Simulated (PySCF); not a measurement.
# Ways to converge the SCF of CuN (triplet)

Aim: find out which solver settings change the answer for CuN (triplet).

The runs use PySCF 2.14.0; each script names its method and basis.

3 further runs of the same task are left out: 2 that didn't finish, 1 set aside as unsound or not needed.

### 1 Where the work starts

CuN (triplet): 2 atoms, charge 0, spin multiplicity 3.

Bond lengths: Cu1–N2 1.611 Å.

### 2 The run that the others are compared with

File input.py:

```python
from pyscf import gto, dft

mol = gto.M(
    atom='Cu 0 0 0; N 0 0 1.611',
    basis='6-31g',
    charge=0,
    spin=2,
    verbose=4,
)
mf = dft.UKS(mol, xc='m06')
mf.level_shift = 0.3
mf = mf.newton()
mf.kernel()
mf.dip_moment()
print('orbital energies (hartree):', [e[max(0, n-3):n+3].round(4) for e, n in zip(mf.mo_energy, mol.nelec)])
```

The run is started by

```sh
python input.py
```

The log of this run is left out.

In short: E(SCF) = -1694.726346 Eh, 6 macro-iterations, ⟨S²⟩ = 2.134, μ = 3.34 D.

The bond length is a typed value, not an optimised one. No search for the lowest state was made; open d or f shells can end in a higher solution. The triplet is typed in the script; nothing here shows that it is the ground state.

### 3 DIIS space 4

Run 1 changes DIIS space: default → 4.

input.py: that of step 2 with these lines changed.

```diff
@@ -11,2 +11,3 @@
 mf.level_shift = 0.3
+mf.diis_space = 4
 mf = mf.newton()
```

The run is started by

```sh
python input.py
```

Log:

```text
PySCF version 2.14.0

[INPUT] verbose = 4
[INPUT] num. atoms = 2
[INPUT] num. electrons = 36
[INPUT] charge = 0
[INPUT] spin (= nelec alpha-beta = 2S) = 2
[INPUT] symmetry False subgroup None
[INPUT] Mole.unit = angstrom
[INPUT] Symbol           X                Y                Z      unit          X                Y                Z       unit  Magmom
[INPUT]  1 Cu     0.000000000000   0.000000000000   0.000000000000 AA    0.000000000000   0.000000000000   0.000000000000 Bohr   0.0
[INPUT]  2 N      0.000000000000   0.000000000000   1.611000000000 AA    0.000000000000   0.000000000000   3.044348786674 Bohr   0.0

nuclear repulsion = 66.6809272605587
number of shells = 16
number of NR pGTOs = 112
number of NR cGTOs = 36
basis = 6-31g
ecp = {}

******** <class 'pyscf.soscf.newton_ah.SecondOrderUKS'> ********
method = SecondOrderUKS
initial guess = minao
damping factor = 0
level_shift factor = 0.3
DIIS = <class 'pyscf.scf.diis.CDIIS'>
diis_start_cycle = 1
diis_space = 4
diis_damp = 0
SCF conv_tol = 1e-09
SCF conv_tol_grad = None
SCF max_cycles = 50
direct_scf = True
direct_scf_tol = 1e-13
number electrons alpha = 19  beta = 17
XC library pyscf.dft.libxc version 7.0.0
    S. Lehtola, C. Steigemann, M. J.T. Oliveira, and M. A.L. Marques.,  SoftwareX 7, 1–5 (2018)
XC functionals = m06
    Y. Zhao and D. G. Truhlar.,  Theor. Chem. Acc. 120, 215 (2008)
    Y. Zhao and D. G. Truhlar.,  Theor. Chem. Acc. 120, 215 (2008)
radial grids:
    Treutler-Ahlrichs [JCP 102, 346 (1995); DOI:10.1063/1.469408] (M4) radial grids

becke partition: Becke, JCP 88, 2547 (1988); DOI:10.1063/1.454033
pruning grids: <function nwchem_prune>
grids dens level: 3
symmetrized grids: False
atomic radii adjust function: <function treutler_atomic_radii_adjust>
small_rho_cutoff = 0
******** <class 'pyscf.dft.uks.UKS'> Newton solver flags ********
SCF tol = 1e-09
conv_tol_grad = None
max. SCF cycles = 50
direct_scf = True
direct_scf_tol = 1e-13
max_cycle_inner = 12
max_stepsize = 0.05
ah_start_tol = 1e+09
ah_level_shift = 0
ah_conv_tol = 1e-12
ah_lindep = 1e-14
ah_start_cycle = 1
ah_max_cycle = 40
ah_grad_trust_region = 2.5
kf_interval = 4
kf_trust_region = 5
canonicalization = True
Set conv_tol_grad to 3.16228e-05
tot grids = 34544
[... the frontier-level lines of each cycle are left out ...]

Initial guess E= -1692.6336499131  |g|= 2.55496
macro= 0  E= -1694.46287796983  delta_E= -1.82923  |g|= 0.878977  3 KF 15 JK
macro= 1  E= -1694.66662320187  delta_E= -0.203745  |g|= 0.251708  3 KF 17 JK
macro= 2  E= -1694.72574463846  delta_E= -0.0591214  |g|= 0.0369745  3 KF 10 JK
macro= 3  E= -1694.72634586124  delta_E= -0.000601223  |g|= 0.000782357  4 KF 14 JK
macro= 4  E= -1694.72634619012  delta_E= -3.2888e-07  |g|= 1.72877e-05  2 KF 10 JK
macro= 5  E= -1694.72634619012  delta_E= 4.54747e-13  |g|= 5.64859e-06  1 KF 2 JK
Canonicalize SCF orbitals
macro X = 6  E=-1694.72634619012  |g|= 5.64859e-06  total 17 KF 75 JK
converged SCF energy = -1694.72634619012  <S^2> = 2.1337672  2S+1 = 3.0878906
Dipole moment(X, Y, Z, Debye): -0.00000, -0.00000, -3.33641
orbital energies (hartree): [array([-0.2656, -0.2656, -0.2655, -0.081 ,  0.0142,  0.0142]), array([-0.2976, -0.2976, -0.2252, -0.0899, -0.0899, -0.0641])]
```

It took 26 s on 1 thread, shared host.

Outcome: E(SCF) = -1694.726346 Eh (no change), 6 macro-iterations, ⟨S²⟩ = 2.134, μ = 3.34 D.

### 4 Level shift 0.5 hartree

Run 2 changes level shift: 0.3 hartree → 0.5 hartree.

input.py: that of step 2 with these lines changed.

```diff
@@ -10,3 +10,3 @@
 mf = dft.UKS(mol, xc='m06')
-mf.level_shift = 0.3
+mf.level_shift = 0.5
 mf = mf.newton()
```

The run is started by

```sh
python input.py
```

Log:

```text
PySCF version 2.14.0

[INPUT] verbose = 4
[INPUT] num. atoms = 2
[INPUT] num. electrons = 36
[INPUT] charge = 0
[INPUT] spin (= nelec alpha-beta = 2S) = 2
[INPUT] symmetry False subgroup None
[INPUT] Mole.unit = angstrom
[INPUT] Symbol           X                Y                Z      unit          X                Y                Z       unit  Magmom
[INPUT]  1 Cu     0.000000000000   0.000000000000   0.000000000000 AA    0.000000000000   0.000000000000   0.000000000000 Bohr   0.0
[INPUT]  2 N      0.000000000000   0.000000000000   1.611000000000 AA    0.000000000000   0.000000000000   3.044348786674 Bohr   0.0

nuclear repulsion = 66.6809272605587
number of shells = 16
number of NR pGTOs = 112
number of NR cGTOs = 36
basis = 6-31g
ecp = {}

******** <class 'pyscf.soscf.newton_ah.SecondOrderUKS'> ********
method = SecondOrderUKS
initial guess = minao
damping factor = 0
level_shift factor = 0.5
DIIS = <class 'pyscf.scf.diis.CDIIS'>
diis_start_cycle = 1
diis_space = 8
diis_damp = 0
SCF conv_tol = 1e-09
SCF conv_tol_grad = None
SCF max_cycles = 50
direct_scf = True
direct_scf_tol = 1e-13
number electrons alpha = 19  beta = 17
XC library pyscf.dft.libxc version 7.0.0
    S. Lehtola, C. Steigemann, M. J.T. Oliveira, and M. A.L. Marques.,  SoftwareX 7, 1–5 (2018)
XC functionals = m06
    Y. Zhao and D. G. Truhlar.,  Theor. Chem. Acc. 120, 215 (2008)
    Y. Zhao and D. G. Truhlar.,  Theor. Chem. Acc. 120, 215 (2008)
radial grids:
    Treutler-Ahlrichs [JCP 102, 346 (1995); DOI:10.1063/1.469408] (M4) radial grids

becke partition: Becke, JCP 88, 2547 (1988); DOI:10.1063/1.454033
pruning grids: <function nwchem_prune>
grids dens level: 3
symmetrized grids: False
atomic radii adjust function: <function treutler_atomic_radii_adjust>
small_rho_cutoff = 0
******** <class 'pyscf.dft.uks.UKS'> Newton solver flags ********
SCF tol = 1e-09
conv_tol_grad = None
max. SCF cycles = 50
direct_scf = True
direct_scf_tol = 1e-13
max_cycle_inner = 12
max_stepsize = 0.05
ah_start_tol = 1e+09
ah_level_shift = 0
ah_conv_tol = 1e-12
ah_lindep = 1e-14
ah_start_cycle = 1
ah_max_cycle = 40
ah_grad_trust_region = 2.5
kf_interval = 4
kf_trust_region = 5
canonicalization = True
Set conv_tol_grad to 3.16228e-05
tot grids = 34544
[... the frontier-level lines of each cycle are left out ...]

Initial guess E= -1692.6336499131  |g|= 2.55496
macro= 0  E= -1694.46287796983  delta_E= -1.82923  |g|= 0.878977  3 KF 15 JK
macro= 1  E= -1694.66662320187  delta_E= -0.203745  |g|= 0.251708  3 KF 17 JK
macro= 2  E= -1694.72574463846  delta_E= -0.0591214  |g|= 0.0369745  3 KF 10 JK
macro= 3  E= -1694.72634586124  delta_E= -0.000601223  |g|= 0.000782357  4 KF 14 JK
macro= 4  E= -1694.72634619012  delta_E= -3.2888e-07  |g|= 1.72877e-05  2 KF 10 JK
macro= 5  E= -1694.72634619012  delta_E= 4.54747e-13  |g|= 5.64859e-06  1 KF 2 JK
Canonicalize SCF orbitals
macro X = 6  E=-1694.72634619012  |g|= 5.64859e-06  total 17 KF 75 JK
converged SCF energy = -1694.72634619012  <S^2> = 2.1337672  2S+1 = 3.0878906
Dipole moment(X, Y, Z, Debye): -0.00000, -0.00000, -3.33641
orbital energies (hartree): [array([-0.2656, -0.2656, -0.2655, -0.081 ,  0.0142,  0.0142]), array([-0.2976, -0.2976, -0.2252, -0.0899, -0.0899, -0.0641])]
```

Run time: 27 s. Hardware: 1 thread, shared host.

Outcome: E(SCF) = -1694.726346 Eh (no change), 6 macro-iterations, ⟨S²⟩ = 2.134, μ = 3.34 D.

### 5 Side by side

| run | E(SCF) (hartree) | from base (eV) | cycles | gap, α spin (eV) | SCF dipole (D) |
| --- | --- | --- | --- | --- | --- |
| base | -1694.726346 | 0 | 6 macro | 5.02 | 3.34 |
| DIIS space 4 | -1694.726346 | 0.0000 | 6 macro | 5.02 | 3.34 |
| level shift 0.5 hartree | -1694.726346 | 0.0000 | 6 macro | 5.02 | 3.34 |

Wall time on 1 thread, shared host, start-up included: base 26 s; DIIS space 4 26 s; level shift 0.5 hartree 27 s.

Distance from each run's final energy (log10 hartree) by cycle:

| run | cycle 1 | cycle 2 | cycle 3 | cycle 5 | cycle 8 | cycle 12 |
| --- | --- | --- | --- | --- | --- | --- |
| base | -0.6 | -1.2 | -3.2 | < -11 | done | done |
| DIIS space 4 | -0.6 | -1.2 | -3.2 | < -11 | done | done |
| level shift 0.5 hartree | -0.6 | -1.2 | -3.2 | < -11 | done | done |

With DIIS space 4 or level shift 0.5 hartree the SCF ends at the base energy. The cycles with DIIS space 4 or level shift 0.5 hartree repeat those of the base digit for digit, so the setting never acted.
